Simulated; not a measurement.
# GaH₃+ (doublet): correlated methods under varied settings

What do other methods and options give for GaH₃+ (doublet) at this geometry, and how long do they take?

Computed with an electronic-structure code, Gaussian basis. Level: the settings change from run to run.

23 further runs of the same task are left out: 8 for a known fault of the program, 6 that didn't finish, 9 set aside as unsound or not needed. Runs told in other sessions of the task aren't counted.

**1. The geometry**

The geometry is a PBE0/def2-TZVP stationary point (not a proven minimum) of the parent state, kept for this charge and spin. No spin-orbit coupling is included. The filled d shell of Ga may be among the frozen orbitals whatever the setting's name suggests.

4 atoms, charge 1, spin multiplicity 2.

Atoms are counted from 1 here; the program's logs count them from 0.

Bond lengths: Ga1–H2 1.585 Å, Ga1–H3 1.955 Å, Ga1–H4 1.955 Å, H3–H4 0.811 Å. Angles: H2–Ga1–H3 100.5°, H2–Ga1–H4 100.5°, H3–Ga1–H4 23.9°, Ga1–H3–H4 78.0°, Ga1–H4–H3 78.0°.

**2. HF (ROHF)/def2-mTZVP**

The input, in.yaml:

```yaml
crystal:
  periodic: [false, false, false]
  atoms:
    - {symbol: Ga, position_ang: [0.000000, 0.027726, -0.045695]}
    - {symbol: H, position_ang: [0.000000, -1.477599, -0.541473]}
    - {symbol: H, position_ang: [0.405418, -0.220158, 1.851181]}
    - {symbol: H, position_ang: [-0.405418, -0.220158, 1.851181]}
basis:
  gaussian: {orbitals: def2-mTZVP}
total_charge: 1
magnetization: {spin_polarized: false, initial_magnetization: 1}
hamiltonian: {xc: hf}
output: {orbitals: {seedname: orbitals}}
```

Launch:

```
> dft run in.yaml --threads 1 --pin off --events-out ev --progress --plain --max-ram 2393MiB
```

Standard output:

```text
Functional definition: HF
  name "HF"
  cite "Fock, Z. Phys. 61, 126 (1930) doi:10.1007/BF01340294"
  parent pbe
  exchange = exact_x
  correlation = 0
440 factors; integrals over basis functions are off by at most 1.2e-3 eV
mean field evaluation 1: about -52371.3213 eV, gradient 7.5e0 eV
mean field evaluation 2: about -52371.3201 eV, gradient 7.5e0 eV
mean field evaluation 4: about -52371.8811 eV, gradient 1.1e0 eV
mean field evaluation 8: about -52371.9107 eV, gradient 1.3e-3 eV
mean field -52371.91070055 eV, -1924.6322192892 hartree, gradient 1.2e-5 eV, S^2 0.750000; 0 other end points of the search recorded, 0 dependent functions left out
reference -52371.91070055 eV, -1924.6322192892 hartree; 17, 16 occupied and 28, 29 virtual orbitals, 440 factors
Total energy: -52371.91070055 eV, -1924.6322192892 hartree
```

Run time: 0.27 s. Hardware: 1 thread of Intel Xeon Platinum 8488C, shared host.

**3. MRCISD+Q(relaxed)(3,3)/6-31G***

in.yaml: that of step 2 with these lines changed.

```diff
@@ -8,6 +8,5 @@
 basis:
-  gaussian: {orbitals: def2-mTZVP}
+  gaussian: {orbitals: "6-31G*"}
 total_charge: 1
 magnetization: {spin_polarized: false, initial_magnetization: 1}
-hamiltonian: {xc: hf}
-output: {orbitals: {seedname: orbitals}}
+correlation: {method: fic_mrcisd_q_relaxed, electrons: outside_noble_gas, active_space: {window: {electrons: 3, orbitals: 3}}}
```

Launched as before.

Standard output, shortened:

```text
Functional definition: HF
  name "HF"
  cite "Fock, Z. Phys. 61, 126 (1930) doi:10.1007/BF01340294"
  parent pbe
[...]
407 factors; integrals over basis functions are off by at most 1.0e-3 eV
[...]
mean field -52364.21655080 eV, -1924.3494645012 hartree, gradient 1.9e-6 eV, S^2 0.750000; 0 other end points of the search recorded, 0 dependent functions left out
reference -52364.21655080 eV, -1924.3494645012 hartree; 17, 16 occupied and 24, 25 virtual orbitals, 407 factors
state -52364.77444750 eV, -1924.3699668268 hartree
contracted CI cycle   1: correlation 0.00000000 eV, 0.0000000000 hartree, residual 6.96e0 eV
contracted CI cycle   2: correlation -1.13292592 eV, -0.0416342598 hartree, residual 1.52e0 eV
contracted CI cycle   3: correlation -1.20715715 eV, -0.0443622071 hartree, residual 6.48e-1 eV
contracted CI cycle   4: correlation -1.22074248 eV, -0.0448614586 hartree, residual 3.62e-1 eV
contracted CI cycle   5: correlation -1.22430365 eV, -0.0449923292 hartree, residual 1.80e-1 eV
contracted CI cycle   6: correlation -1.22518999 eV, -0.0450249018 hartree, residual 6.70e-2 eV
contracted CI cycle   7: correlation -1.22530602 eV, -0.0450291657 hartree, residual 2.36e-2 eV
contracted CI cycle   8: correlation -1.22531819 eV, -0.0450296131 hartree, residual 8.18e-3 eV
contracted CI cycle   9: correlation -1.22531949 eV, -0.0450296606 hartree, residual 3.18e-3 eV
contracted CI cycle  10: correlation -1.22531973 eV, -0.0450296695 hartree, residual 1.26e-3 eV
contracted CI cycle  11: correlation -1.22531977 eV, -0.0450296710 hartree, residual 5.27e-4 eV
state -52364.77444750 eV, -1924.3699668268 hartree; corrected -52366.06037550 eV, -1924.4172238089 hartree
Total energy: -52366.06037550 eV, -1924.4172238089 hartree
```

Run time: 0.84 s. Hardware: 1 thread of Intel Xeon Platinum 8488C, shared host.

From the report: 4 determinants; active occupations 1.97, 1.00, 0.03.

**4. CCSD/aug-cc-pVDZ**

The input, in.yaml:

```yaml
crystal:
  periodic: [false, false, false]
  atoms:
    - {symbol: Ga, position_ang: [0.000000, 0.027726, -0.045695]}
    - {symbol: H, position_ang: [0.000000, -1.477599, -0.541473]}
    - {symbol: H, position_ang: [0.405418, -0.220158, 1.851181]}
    - {symbol: H, position_ang: [-0.405418, -0.220158, 1.851181]}
basis:
  gaussian: {orbitals: aug-cc-pVDZ}
total_charge: 1
magnetization: {spin_polarized: true, initial_magnetization: 1}
hamiltonian: {xc: {name: B3LYP}}
correlation: {method: ccsd, electrons: outside_noble_gas}
```

Launched as before.

Standard output, shortened:

```text
Functional definition: B3LYP
  name "B3LYP"
  cite "Stephens, Devlin, Chabalowski & Frisch, J. Phys. Chem. 98, 11623 (1994) doi:10.1021/j100096a001"
  cite "Becke, Phys. Rev. A 38, 3098 (1988) doi:10.1103/PhysRevA.38.3098"
  cite "Lee, Yang & Parr, Phys. Rev. B 37, 785 (1988) doi:10.1103/PhysRevB.37.785"
  cite "Vosko, Wilk & Nusair, Can. J. Phys. 58, 1200 (1980) doi:10.1139/p80-159"
[...]
659 factors; integrals over basis functions are off by at most 1.4e-3 eV
[...]
mean field -52417.16756761 eV, -1926.2953784774 hartree, gradient 6.5e-6 eV, S^2 0.756244; 0 other end points of the search recorded, 0 dependent functions left out
14 core orbitals not correlated: weight in the atoms' cores, before any rotation towards them, 0.998 or more for the frozen orbitals, at most 0.001 for the correlated occupied ones
reference -52370.92443896 eV, -1924.5959748444 hartree; 3, 2 occupied and 46, 47 virtual orbitals, 659 factors
second order -1.72578680 eV of doubles, -0.14755933 eV of singles
cycle   1  -2.25784016 eV  change   -3.8e-1 eV  update   5.1e-2
[...]
cycle  10  -2.42833420 eV  change   -4.2e-6 eV  update   3.1e-6
Total energy: -52373.35277316 eV, -1924.6852144802 hartree
```

It took 2.3 s on 1 thread of Intel Xeon Platinum 8488C, shared host.

From the report: ⟨S²⟩ of the determinant 0.756 (pure doublet: 0.75); correlation -2.4283 eV; T1 0.034; largest double amplitude 0.04. The orbitals are Kohn-Sham ones, so correlation energy and T1 don't compare with those on Hartree-Fock orbitals.

**5. BCCD on UHF/aug-cc-pVDZ**

in.yaml: that of step 4 with these lines changed.

```diff
@@ -11,3 +11,3 @@
 magnetization: {spin_polarized: true, initial_magnetization: 1}
-hamiltonian: {xc: {name: B3LYP}}
-correlation: {method: ccsd, electrons: outside_noble_gas}
+hamiltonian: {pseudopotentials: {relativity: none}}
+correlation: {method: bccd, electrons: outside_noble_gas}
```

The command is unchanged.

Standard output, shortened:

```text
Functional definition: HF
  name "HF"
  cite "Fock, Z. Phys. 61, 126 (1930) doi:10.1007/BF01340294"
  parent pbe
[...]
659 factors; integrals over basis functions are off by at most 1.4e-3 eV
[...]
mean field -52371.36696691 eV, -1924.6122374465 hartree, gradient 6.5e-6 eV, S^2 0.768722; 1 other end points of the search recorded, 0 dependent functions left out
determinant -52371.36696691 eV, -1924.6122374465 hartree, with singles and doubles -52373.59099115 eV, -1924.6939688297 hartree
determinant -52368.52772594 eV, -1924.5078972655 hartree, with singles and doubles -52370.80884254 eV, -1924.5917267540 hartree
14 core orbitals not correlated: weight in the atoms' cores, before any rotation towards them, 0.998 or more for the frozen orbitals, at most 0.001 for the correlated occupied ones
reference -52371.36696691 eV, -1924.6122374465 hartree; 3, 2 occupied and 46, 47 virtual orbitals, 659 factors
second order -1.62384948 eV of doubles, -0.00000000 eV of singles
cycle   1  -2.18650419 eV  change   -1.1e-1 eV  update   1.6e-2
[...]
cycle   9  -2.19062632 eV  change    1.8e-6 eV  update   3.5e-6
Total energy: -52373.55759323 eV, -1924.6927414789 hartree
```

It took 2 s on 1 thread of Intel Xeon Platinum 8488C, shared host.

From the report: ⟨S²⟩ of the determinant 0.769 (pure doublet: 0.75); correlation -2.1906 eV; largest double amplitude 0.04.

**6. MP2 on ROHF/aug-cc-pVDZ**

in.yaml: that of step 5 with these lines changed.

```diff
@@ -10,4 +10,4 @@
 total_charge: 1
-magnetization: {spin_polarized: true, initial_magnetization: 1}
-hamiltonian: {pseudopotentials: {relativity: none}}
-correlation: {method: bccd, electrons: outside_noble_gas}
+magnetization: {spin_polarized: false, initial_magnetization: 1}
+correlation: {method: mp2, electrons: outside_noble_gas}
+output: {forces: true}
```

Same command.

Standard output, shortened:

```text
Functional definition: HF
  name "HF"
  cite "Fock, Z. Phys. 61, 126 (1930) doi:10.1007/BF01340294"
  parent pbe
[...]
659 factors; integrals over basis functions are off by at most 1.4e-3 eV
[...]
mean field -52371.27620286 eV, -1924.6089019291 hartree, gradient 1.1e-6 eV, S^2 0.750000; 0 other end points of the search recorded, 0 dependent functions left out
[...]
14 core orbitals not correlated: weight in the atoms' cores, before any rotation towards them, 0.999 or more for the frozen orbitals, at most 0.001 for the correlated occupied ones
reference -52371.27620286 eV, -1924.6089019291 hartree; 3, 2 occupied and 46, 47 virtual orbitals, 659 factors
second order -1.65429910 eV of doubles, -0.03015400 eV of singles
[...]
Total energy: -52372.96065595 eV, -1924.6708044384 hartree
Atom 0 at     0.000000     0.027726    -0.045695 Å, force     0.000000     0.175412    -1.534282 eV/Å
Atom 1 at     0.000000    -1.477599    -0.541473 Å, force    -0.000000     0.052909     0.062828 eV/Å
Atom 2 at     0.405418    -0.220158     1.851181 Å, force    -1.341650    -0.114160     0.735727 eV/Å
Atom 3 at    -0.405418    -0.220158     1.851181 Å, force     1.341650    -0.114160     0.735727 eV/Å
Dipole moment:    -0.000000     0.014953     0.388259 e Å
```

Wall time 1.5 s (1 thread of Intel Xeon Platinum 8488C, shared host).

**7. CCSDT(Q)/B/def2-SVPD**

in.yaml: that of step 6 with these lines changed.

```diff
@@ -8,6 +8,6 @@
 basis:
-  gaussian: {orbitals: aug-cc-pVDZ}
+  gaussian: {orbitals: def2-SVPD}
 total_charge: 1
-magnetization: {spin_polarized: false, initial_magnetization: 1}
-correlation: {method: mp2, electrons: outside_noble_gas}
-output: {forces: true}
+magnetization: {spin_polarized: true, initial_magnetization: 1}
+hamiltonian: {xc: {name: r2SCAN}}
+correlation: {method: ccsdt_q_b, electrons: outside_noble_gas}
```

The command is unchanged.

Standard output:

```text
Functional definition: r2SCAN
  name "r2SCAN"
  cite "Furness, Kaplan, Ning, Perdew & Sun, J. Phys. Chem. Lett. 11, 8208 (2020) doi:10.1021/acs.jpclett.0c02405"
  cite "Furness, Kaplan, Ning, Perdew & Sun, J. Phys. Chem. Lett. 11, 9248 (2020) doi:10.1021/acs.jpclett.0c03077"
  parent r2scan
  parameter k0 = 0.174
  parameter k1 = 0.065
  parameter a1 = 4.9479
  exchange = r2scan_x(k0 = k0, k1 = k1, a1 = a1)
  correlation = r2scan_c
1013 factors; integrals over basis functions are off by at most 1.9e-7 eV
mean field evaluation 1: about -52408.4489 eV, gradient 1.2e1 eV
mean field evaluation 2: about -52408.4421 eV, gradient 1.2e1 eV
mean field evaluation 4: about -52409.4846 eV, gradient 2.6e0 eV
mean field evaluation 8: about -52409.5037 eV, gradient 5.0e-2 eV
mean field evaluation 16: about -52409.5037 eV, gradient 3.9e-6 eV
mean field -52409.50371768 eV, -1926.0137371874 hartree, gradient 3.9e-6 eV, S^2 0.759705; 0 other end points of the search recorded, 0 dependent functions left out
14 core orbitals not correlated: weight in the atoms' cores, before any rotation towards them, 0.997 or more for the frozen orbitals, at most 0.001 for the correlated occupied ones
reference -52365.01355894 eV, -1924.3787540099 hartree; 3, 2 occupied and 45, 46 virtual orbitals, 1013 factors
second order -1.72059727 eV of doubles, -0.13727311 eV of singles
cycle   1  -2.22589555 eV  change   -3.7e-1 eV  update   5.1e-2
cycle   2  -2.41881812 eV  change   -1.9e-1 eV  update   2.2e-2
cycle   3  -2.42407785 eV  change   -5.3e-3 eV  update   5.9e-3
cycle   4  -2.42775928 eV  change   -3.7e-3 eV  update   2.2e-3
cycle   5  -2.42744146 eV  change    3.2e-4 eV  update   6.6e-4
cycle   6  -2.42731260 eV  change    1.3e-4 eV  update   2.2e-4
cycle   7  -2.42744926 eV  change   -1.4e-4 eV  update   1.0e-4
cycle   8  -2.42747068 eV  change   -2.1e-5 eV  update   4.1e-5
cycle   9  -2.42745413 eV  change    1.7e-5 eV  update   1.5e-5
cycle  10  -2.42745791 eV  change   -3.8e-6 eV  update   5.8e-6
cycle  11  -2.42745896 eV  change   -1.1e-6 eV  update   2.1e-6
cycle  12  -2.42745908 eV  change   -1.2e-7 eV  update   6.6e-7
cycle  13  -2.42745889 eV  change    1.9e-7 eV  update   2.9e-7
perturbative correction -0.00031344 eV, -0.0000115187 hartree
Total energy: -52367.44133126 eV, -1924.4679729973 hartree
```

Run time: 10 s. Hardware: 1 thread of Intel Xeon Platinum 8488C, shared host; peak memory 0.31 GiB.

From the report: ⟨S²⟩ of the determinant 0.760 (pure doublet: 0.75); correlation -2.4278 eV; T1 0.029; largest double amplitude 0.04. The orbitals are Kohn-Sham ones, so correlation energy and T1 don't compare with those on Hartree-Fock orbitals.

**8. All runs side by side**

```tsv
level	correlated	functions	energy (eV)	time
HF (ROHF)/def2-mTZVP		45	-52371.9107	0.27 s
MRCISD+Q(relaxed)(3,3)/6-31G*	outside noble gas	41	-52366.0604	0.84 s
CCSD/aug-cc-pVDZ (on B3LYP orbitals)	outside noble gas	63	-52373.3528	2.3 s
BCCD on UHF/aug-cc-pVDZ	outside noble gas	63	-52373.5576	2 s
MP2 on ROHF/aug-cc-pVDZ	outside noble gas	63	-52372.9607	1.5 s
CCSDT(Q)/B/def2-SVPD (on r2SCAN orbitals)	outside noble gas	62	-52367.4413	10 s
```

**9. Outcome**

| quantity | value |
| --- | --- |
| runs | 6 |
| quickest | HF (ROHF)/def2-mTZVP, 0.27 s |
| slowest | CCSDT(Q)/B/def2-SVPD (on r2SCAN orbitals), 10 s |

Total energies in different bases, with other cores or another treatment of relativity can't be set against each other. «valence» and «outside noble gas» are the program's key words; the logs give how many orbitals each freezes, and for Ga to Kr the 3d shell needn't follow the word's plain sense. CCSDT(Q)/B/def2-SVPD (on r2SCAN orbitals) took 37 times as long as HF (ROHF)/def2-mTZVP; the jobs differ in more than the method.
